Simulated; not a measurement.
**KCo2As2 (I4/mmm): from the first guess to the electronic structure**

Task: find the zero-pressure cell of KCo2As2 (I4/mmm) and describe its electrons.

Method: DFT PBE, scalar-relativistic, plane waves, PAW.

Spin polarisation is switched off on purpose; where the compound carries moments, volume, stiffness and gap are then not the real material's.

**1. The structure to begin with**

The structure is tetragonal, space group I4/mmm (No. 139). The conventional cell has a = 3.740 Å, b = 3.740 Å, c = 13.640 Å, α = 90.00°, β = 90.00°, γ = 90.00°. Around K (site symmetry 4/mmm) lie 8 As at 3.37 Å and 4 K at 3.74 Å. Co (site symmetry -4m2) is surrounded by 4 As at 2.29 Å. Around As (site symmetry 4mm) lie 4 Co at 2.29 Å.

Structure file:

```cif
data_structure
_symmetry_space_group_name_H-M 'P 1'
_symmetry_Int_Tables_number 1
_cell_length_a 7.3147
_cell_length_b 7.3147
_cell_length_c 7.3147
_cell_angle_alpha 150.376
_cell_angle_beta 150.376
_cell_angle_gamma 42.389
_cell_volume 95.39
loop_
_atom_site_label
_atom_site_type_symbol
_atom_site_fract_x
_atom_site_fract_y
_atom_site_fract_z
_atom_site_occupancy
K1 K 0.00000 0.00000 0.00000 1
Co1 Co 0.75000 0.25000 0.50000 1
Co2 Co 0.25000 0.75000 0.50000 1
As1 As 0.34655 0.34655 0.00000 1
As2 As 0.65345 0.65345 0.00000 1
```

**2. Full relaxation**

input.yaml reads:

```yaml
crystal:
  lattice:
    - [-1.8699690938, 1.8699690938, 6.8199068568]
    - [1.8699690938, -1.8699690938, 6.8199068568]
    - [1.8699690938, 1.8699690938, -6.8199068568]
  atoms:
    - { symbol: K, position: [0.0, 0.0, 0.0] }
    - { symbol: Co, position: [0.75, 0.25, 0.5] }
    - { symbol: Co, position: [0.25, 0.75, 0.5] }
    - { symbol: As, position: [0.34654986, 0.34654986, 0.0] }
    - { symbol: As, position: [0.65345014, 0.65345014, 0.0] }
basis:
  ecutwfc: 420
  ecutrho_ratio: 4
kpoints:
  mp_grid: { grid: [14, 14, 14] }
hamiltonian:
  xc: pbe
scf:
  occupations: { method: gaussian, width: 0.05 }
output:
  forces: true
  stress: true
  eigenvalues: true
relax:
  f_tol: 0.01
  max_steps: 60
  cell: { stress_tol: 0.04 }
```

Started as:

```sh
$ dft run input.yaml --threads 1 --pin off --max-ram 2560MiB --backend cpu --events-out ev --progress --plain --runs-dir out
```

The runs that follow: The electronic structure.

Q: Predict the outcome of this session. Wanted: space group; conventional cell; volume; pressure; gap; states at the Fermi level; Bader charges.

**Answer**, as computed:

| quantity | value |
| --- | --- |
| space group | I4/mmm (No. 139) |
| conventional cell | a = 3.784 Å, b = 3.784 Å, c = 13.753 Å, α = 90.00°, β = 90.00°, γ = 90.00° |
| volume | 19.693 Å³/atom |
| pressure | 0.02 GPa |
| gap | none (metal) |
| states at the Fermi level | about 3.2 (mean within 0.5 eV; 2.1 at the level itself) per eV per cell |
| Bader charges | K +0.76; Co +0.09; As -0.47 e |

In words: From the first run shown, the volume went from 19.08 to 19.69 Å³/atom (+3.2 %) in one relaxation, where the pressure is zero within 0.02 GPa. It comes out metallic; the largest share of the states at the Fermi level is Co 3d (65 % of the projected weight, then As 4p with 30 %). The Bader partition leaves K most positive, at +0.76 e. Against the measured lattice constant a of KCo2As2, 3.813 Å (300 K; “KCo2As2: A New Portal for the Physics of High-Purity Metals”, 2022, arxiv:2201.10325), the calculated 3.784 Å is off by -0.8 %. 3 values of this kind are on record (3.805 to 3.813 Å); this one was drawn at random among those near their median, those with a stated uncertainty first. The calculation is for 0 K without zero-point motion. Measured lattice constant c of KCo2As2: 13.58 Å (300 K; “KCo2As2: A New Portal for the Physics of High-Purity Metals”, 2022, arxiv:2201.10325). This calculation gives 13.753 Å (+1.3 %). 3 values of this kind are on record (13.563 to 13.58 Å); this one was drawn at random among those near their median, those with a stated uncertainty first. Spin polarisation wasn't allowed in this run.

**Sources of the measured values.**

“KCo2As2: A New Portal for the Physics of High-Purity Metals”, 2022, arxiv:2201.10325 reports, for a bulk crystal of KCo2As2 at 300 K: lattice constant a 3.813 ± 0.001 Å; lattice constant c 13.58 ± 0.01 Å.

Cost: of two timed runs behind this (inputs of 5 atoms), the shorter took 5.1 min of wall time and the longer 5.6 min, on one thread of Intel Xeon Platinum 8259CL (Skylake/Cascade Lake). The hosts were shared, and the program was a development build.
